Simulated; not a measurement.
**InSb: Zr on a In site**

Aim: put Zr on a In site into a supercell of InSb (F-43m host), relax it, and see where its spin, its levels and any extra charge sit.

Computed with an electronic-structure code (DFT PBE, scalar-relativistic, plane waves, PAW, unless a step's input says otherwise).

### 1 The structure to begin with

Symmetry: F-43m, No. 216, cubic system. The conventional cell has a = 6.478 Å, b = 6.478 Å, c = 6.478 Å, α = 90.00°, β = 90.00°, γ = 90.00°. Around In (site symmetry -43m) lie 4 Sb at 2.81 Å. Sb (site symmetry -43m) is surrounded by 4 In at 2.81 Å.

Structure file:

```cif
data_structure
_symmetry_space_group_name_H-M 'F-43m'
_symmetry_Int_Tables_number 216
_cell_length_a 6.4782
_cell_length_b 6.4782
_cell_length_c 6.4782
_cell_angle_alpha 90.000
_cell_angle_beta 90.000
_cell_angle_gamma 90.000
_cell_volume 271.87
loop_
_atom_site_label
_atom_site_type_symbol
_atom_site_symmetry_multiplicity
_atom_site_Wyckoff_symbol
_atom_site_fract_x
_atom_site_fract_y
_atom_site_fract_z
_atom_site_occupancy
In1 In 4 a 0.00000 0.00000 0.00000 1
Sb1 Sb 4 c 0.25000 0.75000 0.75000 1
```

The runs take a perfect supercell of 54 atoms; the defect goes to fractional position (0.000, 0.000, 0.000).

### 2 The perfect supercell

File input.yaml:

```yaml
crystal:
  lattice:
    - [0.0, 9.7173, 9.7173]
    - [9.7173, 0.0, 9.7173]
    - [9.7173, 9.7173, 0.0]
  atoms:
    - { symbol: In, position: [0.0, 0.0, 0.0] }
    - { symbol: In, position: [0.0, 0.0, 0.333333] }
    - { symbol: In, position: [0.0, 0.0, 0.666667] }
    - { symbol: In, position: [0.0, 0.333333, 0.0] }
    - { symbol: In, position: [0.0, 0.333333, 0.333333] }
    - { symbol: In, position: [0.0, 0.333333, 0.666667] }
    - { symbol: In, position: [0.0, 0.666667, 0.0] }
    - { symbol: In, position: [0.0, 0.666667, 0.333333] }
    - { symbol: In, position: [0.0, 0.666667, 0.666667] }
    - { symbol: In, position: [0.333333, 0.0, 0.0] }
    - { symbol: In, position: [0.333333, 0.0, 0.333333] }
    - { symbol: In, position: [0.333333, 0.0, 0.666667] }
    - { symbol: In, position: [0.333333, 0.333333, 0.0] }
    - { symbol: In, position: [0.333333, 0.333333, 0.333333] }
    - { symbol: In, position: [0.333333, 0.333333, 0.666667] }
    - { symbol: In, position: [0.333333, 0.666667, 0.0] }
    - { symbol: In, position: [0.333333, 0.666667, 0.333333] }
    - { symbol: In, position: [0.333333, 0.666667, 0.666667] }
    - { symbol: In, position: [0.666667, 0.0, 0.0] }
    - { symbol: In, position: [0.666667, 0.0, 0.333333] }
    - { symbol: In, position: [0.666667, 0.0, 0.666667] }
    - { symbol: In, position: [0.666667, 0.333333, 0.0] }
    - { symbol: In, position: [0.666667, 0.333333, 0.333333] }
    - { symbol: In, position: [0.666667, 0.333333, 0.666667] }
    - { symbol: In, position: [0.666667, 0.666667, 0.0] }
    - { symbol: In, position: [0.666667, 0.666667, 0.333333] }
    - { symbol: In, position: [0.666667, 0.666667, 0.666667] }
    - { symbol: Sb, position: [0.083333, 0.083333, 0.083333] }
    - { symbol: Sb, position: [0.083333, 0.083333, 0.416667] }
    - { symbol: Sb, position: [0.083333, 0.083333, 0.75] }
    - { symbol: Sb, position: [0.083333, 0.416667, 0.083333] }
    - { symbol: Sb, position: [0.083333, 0.416667, 0.416667] }
    - { symbol: Sb, position: [0.083333, 0.416667, 0.75] }
    - { symbol: Sb, position: [0.083333, 0.75, 0.083333] }
    - { symbol: Sb, position: [0.083333, 0.75, 0.416667] }
    - { symbol: Sb, position: [0.083333, 0.75, 0.75] }
    - { symbol: Sb, position: [0.416667, 0.083333, 0.083333] }
    - { symbol: Sb, position: [0.416667, 0.083333, 0.416667] }
    - { symbol: Sb, position: [0.416667, 0.083333, 0.75] }
    - { symbol: Sb, position: [0.416667, 0.416667, 0.083333] }
    - { symbol: Sb, position: [0.416667, 0.416667, 0.416667] }
    - { symbol: Sb, position: [0.416667, 0.416667, 0.75] }
    - { symbol: Sb, position: [0.416667, 0.75, 0.083333] }
    - { symbol: Sb, position: [0.416667, 0.75, 0.416667] }
    - { symbol: Sb, position: [0.416667, 0.75, 0.75] }
    - { symbol: Sb, position: [0.75, 0.083333, 0.083333] }
    - { symbol: Sb, position: [0.75, 0.083333, 0.416667] }
    - { symbol: Sb, position: [0.75, 0.083333, 0.75] }
    - { symbol: Sb, position: [0.75, 0.416667, 0.083333] }
    - { symbol: Sb, position: [0.75, 0.416667, 0.416667] }
    - { symbol: Sb, position: [0.75, 0.416667, 0.75] }
    - { symbol: Sb, position: [0.75, 0.75, 0.083333] }
    - { symbol: Sb, position: [0.75, 0.75, 0.416667] }
    - { symbol: Sb, position: [0.75, 0.75, 0.75] }
basis:
  ecutwfc: 420
  fft_grid_basis: typed
kpoints:
  mp_grid: { grid: [1, 1, 1] }
hamiltonian:
  xc: pbe
  pseudopotentials: { kind: paw }
scf:
  occupations: { method: gaussian, width: 0.05 }
output:
  forces: true
  stress: false
  eigenvalues: true
  bader: false
  write_density: true
  volumetric_format: npy
```

Started as:

```sh
> dft run input.yaml --threads 8 --pin off --max-ram 16384MiB --backend cpu --events-out ev --progress --plain --runs-dir out
```

Output (excerpt; [...] marks lines left out):

```text
Warning: the atoms were moved onto the symmetric positions of the space group found under crystal.symmetry.tolerance 1.0e-5 (fractional; no operation is sought that the atoms, as they stand in a round, miss by more than twice it, and no atom is moved by as much as it), and the run uses [...]
Warning: RAYON_NUM_THREADS=8 ignored (pool sized by the plan → 8); use --threads N
[...]
Pseudopotentials: kind: paw
Pseudopotential: In, paw, valence charge 13, recommended cutoff 420 eV (normal), In.paw
Pseudopotential: Sb, paw, valence charge 15, recommended cutoff 420 eV (normal), Sb.paw
Functional definition: PBE
[...]
Crystal: 54 atoms, lattice volume = 1835.130 Å³
Basis set: ecut = 420 eV, 35749 PW (Γ), exchange–correlation on 192×192×192 points (8 copies of the dense FFT grid, shifted against one another)
[...]
SCF iter   7: F=-326215.719264 eV  HF=-326215.719264 eV  |F-HF|=1.34e-9  |Δ(HF+E_count)|=   2.12e-7  Δρ=8.70e-7  dr2=9.49e-9  ethr=1.32e-11  ⟨swp⟩=14.0  Hψ=2724  notcnv=0
[...]
SCF converged after 7 iterations
Free energy (F): -326215.719264 eV
[...]
E sigma→0 (E₀):  -326215.680699 eV
Entropy (-TS):   -0.077131 eV (-1.428 meV/atom)
Fermi energy:    7.492374 eV
[...]
--- Forces (eV/Å), atoms counted from 1 ---
  atom   1  In     0.00000000    -0.00000000     0.00000000
  atom   2  In     0.00000000     0.00000000     0.00000000
  atom   3  In     0.00000000    -0.00000000     0.00000000
  atom   4  In     0.00000000    -0.00000000     0.00000000
  atom   5  In     0.00000000    -0.00000000     0.00000000
  atom   6  In     0.00000000    -0.00000000     0.00000000
  atom   7  In     0.00000000    -0.00000000     0.00000000
  atom   8  In     0.00000000    -0.00000000     0.00000000
[...]
--- Band table (eV) ---
[...]
```

Run time: 10 s. Hardware: 8 threads of Arm Neoverse V2, shared host; peak memory 2.6 GiB.

### 3 Relaxing the defect cell

Atoms within 3.2 Å of the site are nudged at random by about 0.03 Å, and the nearest get small starting moments, so that symmetry and spin can break.

Changes to input.yaml since step 2:

```diff
@@ -6,3 +6,3 @@
   atoms:
-    - { symbol: In, position: [0.0, 0.0, 0.0] }
+    - { symbol: Zr, position: [-0.0002652392, 0.0058496545, -0.0016555636], spin: 0.5 }
     - { symbol: In, position: [0.0, 0.0, 0.333333] }
@@ -33,5 +33,5 @@
     - { symbol: In, position: [0.666667, 0.666667, 0.666667] }
-    - { symbol: Sb, position: [0.083333, 0.083333, 0.083333] }
+    - { symbol: Sb, position: [0.0867279407, 0.0831521841, 0.0811999078], spin: 0.5 }
     - { symbol: Sb, position: [0.083333, 0.083333, 0.416667] }
-    - { symbol: Sb, position: [0.083333, 0.083333, 0.75] }
+    - { symbol: Sb, position: [0.0810722381, 0.0833898701, 0.7489312868], spin: 0.5 }
     - { symbol: Sb, position: [0.083333, 0.416667, 0.083333] }
@@ -39,3 +39,3 @@
     - { symbol: Sb, position: [0.083333, 0.416667, 0.75] }
-    - { symbol: Sb, position: [0.083333, 0.75, 0.083333] }
+    - { symbol: Sb, position: [0.0829866334, 0.753025113, 0.0830199156], spin: 0.5 }
     - { symbol: Sb, position: [0.083333, 0.75, 0.416667] }
@@ -51,3 +51,3 @@
     - { symbol: Sb, position: [0.416667, 0.75, 0.75] }
-    - { symbol: Sb, position: [0.75, 0.083333, 0.083333] }
+    - { symbol: Sb, position: [0.7484098303, 0.0801263334, 0.0866607545], spin: 0.5 }
     - { symbol: Sb, position: [0.75, 0.083333, 0.416667] }
@@ -60,2 +60,4 @@
     - { symbol: Sb, position: [0.75, 0.75, 0.75] }
+magnetization:
+  spin_polarized: true
 basis:
@@ -73,5 +75,10 @@
   stress: false
-  eigenvalues: true
+  eigenvalues: false
   bader: false
-  write_density: true
+  write_density: false
   volumetric_format: npy
+  populations: true
+relax:
+  adjacent_minimum: "off"
+  max_steps: 30
+  f_tol: 0.05
```

Started as:

```sh
> dft run input.yaml --threads 8 --pin off --max-ram 16384MiB --backend cpu --events-out ev --progress --plain --runs-dir out
```

Output:

```text
settings of this run that can trade accuracy for cost: output.eigenvalues: false. Do not mix this run's numbers with those of runs without the same settings; the input reference describes each key
Warning: RAYON_NUM_THREADS=8 ignored (pool sized by the plan → 8); use --threads N
Engine: dft, aarch64-unknown-linux-gnu
[... 1 set-up line as earlier in the session ...]
Pseudopotential: Zr, paw, valence charge 12, recommended cutoff 420 eV (normal), Zr.paw
[... 3 set-up lines as earlier in the session ...]
  parameter kappa = 0.804
  parameter beta = 0.06672455060314922
  exchange = pbe_x(kappa = kappa, mu = beta*pi^2/3)
  correlation = pbe_c(beta = beta)
Crystal: 54 atoms, lattice volume = 1835.130 Å³
Basis set: ecut = 420 eV, 35749 PW (Γ), exchange–correlation on 192×192×192 points (8 copies of the dense FFT grid, shifted against one another)
Bands: 455, of which v1, the nominal top of the filled ones, is band 378 counted from 1 (377 counted from 0)
Symmetry: 1 space group operations
Space group: P1 (ITA 1), of the structure as read, at distance tolerance 1.2e-4 Å
Magnetic group: BNS 1.1 (UNI 1), of the structure as read, at distance tolerance 1.2e-4 Å
k-points: 1
Non-local potential: Zr, projectors of the file, l = 0: 3, l = 1: 2, l = 2: 2, l = 3: 2
Non-local potential: In, projectors of the file, l = 0: 2, l = 1: 2, l = 2: 2, l = 3: 2
Non-local potential: Sb, projectors of the file, l = 0: 2, l = 1: 2, l = 2: 2, l = 3: 2
PAW form: soft (Blöchl's): semilocal exchange-correlation on the pseudo side does not see the compensation charge
PAW one-centre angular grid: Zr, 590 points (default); XC on 64 Gauss nodes
PAW one-centre angular grid: In, 590 points (default); XC on 64 Gauss nodes
PAW one-centre angular grid: Sb, 590 points (default); XC on 64 Gauss nodes
Initial density: superposition of atomic densities (chi_scale 0.1, normalization cell, long waves kept (reshape's long-wave potential 0.15 eV rms))
Starting moments: Σ|m| = 2.5 μB on 5 of 54 sites
Initial wavefunctions: pseudopotential atomic-orbital guess
Functional: x = pbe(κ = 0.804, μ = 0.2195149727645171), c = pbe(β = 0.06672455060314922)
SCF iter   1: F=—  HF=-324803.436483 eV  |F-HF|=—  |Δ(HF+E_count)|=         —  Δρ=1.46e-2 (↑1.44e-2 ↓1.46e-2)  dr2=4.35e1  dr2_m=5.76e-2  M=1.570 μB ∫|m|=1.584 μB  β_m=0.30  ethr=3.10e-3  ⟨swp⟩=6.0  Hψ=3276  notcnv=0  defer=70
Mixer restart at iter 1: flushing history
preconditioner: auto → Kerker (q_TF=auto, 2.353 Å⁻¹)  [metal: Δε(μ)=0.025 eV  Ē_g=12.653 eV  σ=0.050 eV  W_gap=0.27  n_scr=410 (ndim 8)  ℏωp=18.9 eV  f_vac=0.013  D(μ)=59.02/eV (n_scr^D=410)]
spin=Collinear: Kerker preconditioning applied to the charge; magnetization (m = ρ↑ − ρ↓) channel mixes plain (no charge-response kernel on spin).
SCF iter   2: F=—  HF=-324803.510691 eV  |F-HF|=—  |Δ(HF+E_count)|=   7.42e-2  Δρ=1.13e-2 (↑1.11e-2 ↓1.13e-2)  dr2=2.78e1  dr2_m=3.47e-2  M=1.828 μB ∫|m|=1.834 μB  β_m=0.65  ethr=3.10e-3  ⟨swp⟩=2.0  Hψ=1073  notcnv=0  defer=111
SCF iter   3: F=—  HF=-324801.431239 eV  |F-HF|=—  |Δ(HF+E_count)|=    2.08e0  Δρ=4.20e-3 (↑4.20e-3 ↓2.87e-3)  dr2=2.02e0  dr2_m=4.44e-2  M=0.722 μB ∫|m|=1.162 μB  β_m=0.82  ethr=3.10e-3  ⟨swp⟩=2.0  Hψ=1416  notcnv=0  defer=132
SCF iter   4: F=—  HF=-324802.256015 eV  |F-HF|=—  |Δ(HF+E_count)|=   8.25e-1  Δρ=1.92e-3 (↑1.92e-3 ↓1.41e-3)  dr2=6.41e-1  dr2_m=3.47e-3  M=0.395 μB ∫|m|=0.661 μB  β_m=0.91  ethr=2.68e-4  ⟨swp⟩=2.0  Hψ=1822  notcnv=0  defer=136
SCF iter   5: F=—  HF=-324802.258652 eV  |F-HF|=—  |Δ(HF+E_count)|=   2.64e-3  Δρ=1.11e-3 (↑1.08e-3 ↓1.11e-3)  dr2=3.99e-1  dr2_m=4.17e-4  M=0.151 μB ∫|m|=0.202 μB  β_m=0.96  ethr=8.49e-5  ⟨swp⟩=3.0  Hψ=1690  notcnv=0  defer=136
SCF iter   6: F=—  HF=-324802.350853 eV  |F-HF|=—  |Δ(HF+E_count)|=   9.22e-2  Δρ=5.97e-4 (↑5.97e-4 ↓4.96e-4)  dr2=1.16e-1  dr2_m=5.28e-4  M=0.075 μB ∫|m|=0.124 μB  β_m=0.98  ethr=5.29e-5  ⟨swp⟩=2.0  Hψ=1672  notcnv=0  defer=136
[... 125 lines left out ...]
    - { symbol: In, position: [0.6668058945411739, 0.6667524973519252, 0.6670836954211149] }
    - { symbol: Sb, position: [0.08280908465452198, 0.08293395417253473, 0.08232270770007341] }
    - { symbol: Sb, position: [0.08257427506045428, 0.08275985819107429, 0.4169058112139406] }
    - { symbol: Sb, position: [0.08220744523797789, 0.08274897899271065, 0.751980357505571] }
    - { symbol: Sb, position: [0.0827510914558649, 0.4180199471112327, 0.08245748251618945] }
    - { symbol: Sb, position: [0.08256214046604163, 0.41779128063584403, 0.4170239875242461] }
    - { symbol: Sb, position: [0.08422435318194665, 0.41690123365601783, 0.7491559906777205] }
    - { symbol: Sb, position: [0.08186254242269064, 0.7548192023229419, 0.08170420185049554] }
    - { symbol: Sb, position: [0.0842239142103412, 0.749347012785923, 0.41640641379358806] }
    - { symbol: Sb, position: [0.0841737867124584, 0.7497147788900067, 0.7493388019114543] }
    - { symbol: Sb, position: [0.41771414503420407, 0.08265564762935901, 0.08264426581296663] }
    - { symbol: Sb, position: [0.416869907270614, 0.082634609064415, 0.4178092654305496] }
    - { symbol: Sb, position: [0.41655129244587785, 0.0839404119425976, 0.7498194579385169] }
    - { symbol: Sb, position: [0.4175248602781898, 0.41734733615656217, 0.0826966222352114] }
    - { symbol: Sb, position: [0.416578413886951, 0.41635604161917433, 0.4164363762746476] }
    - { symbol: Sb, position: [0.4164620542220114, 0.41633132903701203, 0.7506029271889112] }
    - { symbol: Sb, position: [0.4169178868399423, 0.7494454967593323, 0.0841241320397883] }
    - { symbol: Sb, position: [0.4165826064943128, 0.7503609354354515, 0.4165412895690127] }
    - { symbol: Sb, position: [0.41658533816021814, 0.7491031581901345, 0.7501590466325798] }
    - { symbol: Sb, position: [0.7522664592000168, 0.08232174861271085, 0.08310188121496848] }
    - { symbol: Sb, position: [0.7492759146660659, 0.0838857989670525, 0.41682307065579094] }
    - { symbol: Sb, position: [0.7495349869395198, 0.08388256520588994, 0.7497323602505133] }
    - { symbol: Sb, position: [0.7498976173002166, 0.4167163947795999, 0.08418201944638537] }
    - { symbol: Sb, position: [0.7505868885072764, 0.4162811492152896, 0.4166182471069797] }
    - { symbol: Sb, position: [0.7495412955398795, 0.4164991659419792, 0.7497387868092422] }
    - { symbol: Sb, position: [0.7499392097416544, 0.7494738216695394, 0.08418822976572982] }
    - { symbol: Sb, position: [0.7495790541346599, 0.7493502753488983, 0.41690226036195144] }
    - { symbol: Sb, position: [0.7500147006320422, 0.7498407215923405, 0.7500486011591567] }
--- Löwdin populations: 54 sites ---
  site symbol       q [e]    m [muB]
     0     Zr     11.4823    -0.0000
     1     In     12.9950    -0.0000
     2     In     12.9952     0.0000
     3     In     12.9950     0.0000
     4     In     12.9962    -0.0000
     5     In     12.9951     0.0000
     6     In     12.9937     0.0000
     7     In     12.9938     0.0000
     8     In     12.9925     0.0000
     9     In     12.9951     0.0000
    10     In     12.9962    -0.0000
    11     In     12.9950     0.0000
    12     In     12.9963    -0.0000
    13     In     12.9963    -0.0000
    14     In     12.9929    -0.0000
    15     In     12.9936     0.0000
    16     In     12.9928    -0.0000
    17     In     12.9927    -0.0000
    18     In     12.9950     0.0000
    19     In     12.9950     0.0000
    20     In     12.9925     0.0000
    21     In     12.9949     0.0000
    22     In     12.9928    -0.0000
    23     In     12.9928    -0.0000
    24     In     12.9925     0.0000
    25     In     12.9927    -0.0000
    26     In     12.9925     0.0000
    27     Sb     15.0801    -0.0000
    28     Sb     14.9607    -0.0000
    29     Sb     15.0799    -0.0000
    30     Sb     14.9618    -0.0000
    31     Sb     14.9616    -0.0000
    32     Sb     14.9685    -0.0000
    33     Sb     15.0794    -0.0000
    34     Sb     14.9684    -0.0000
    35     Sb     14.9685    -0.0000
    36     Sb     14.9607    -0.0000
    37     Sb     14.9607    -0.0000
    38     Sb     14.9685    -0.0000
    39     Sb     14.9618    -0.0000
    40     Sb     14.9758    -0.0000
    41     Sb     14.9759    -0.0000
    42     Sb     14.9685    -0.0000
    43     Sb     14.9761    -0.0000
    44     Sb     14.9685    -0.0000
    45     Sb     15.0795    -0.0000
    46     Sb     14.9686    -0.0000
    47     Sb     14.9685    -0.0000
    48     Sb     14.9686    -0.0000
    49     Sb     14.9760    -0.0000
    50     Sb     14.9685    -0.0000
    51     Sb     14.9683    -0.0000
    52     Sb     14.9684    -0.0000
    53     Sb     14.9760    -0.0000
  spilling = 0.001433 (of n_electrons = 755.000000)
settings of this run that can trade accuracy for cost: output.eigenvalues: false. Do not mix this run's numbers with those of runs without the same settings; the input reference describes each key
```

Run time: 76 s. Hardware: 8 threads of Arm Neoverse V2, shared host; peak memory 4.5 GiB.

```
step  energy from step 1 (eV)  largest force component (eV/Å)
   1                    0.000                           0.533
   2                    0.198                           1.181
   3                   -0.090                           0.021
```

(Continued in part 2 of 3.)
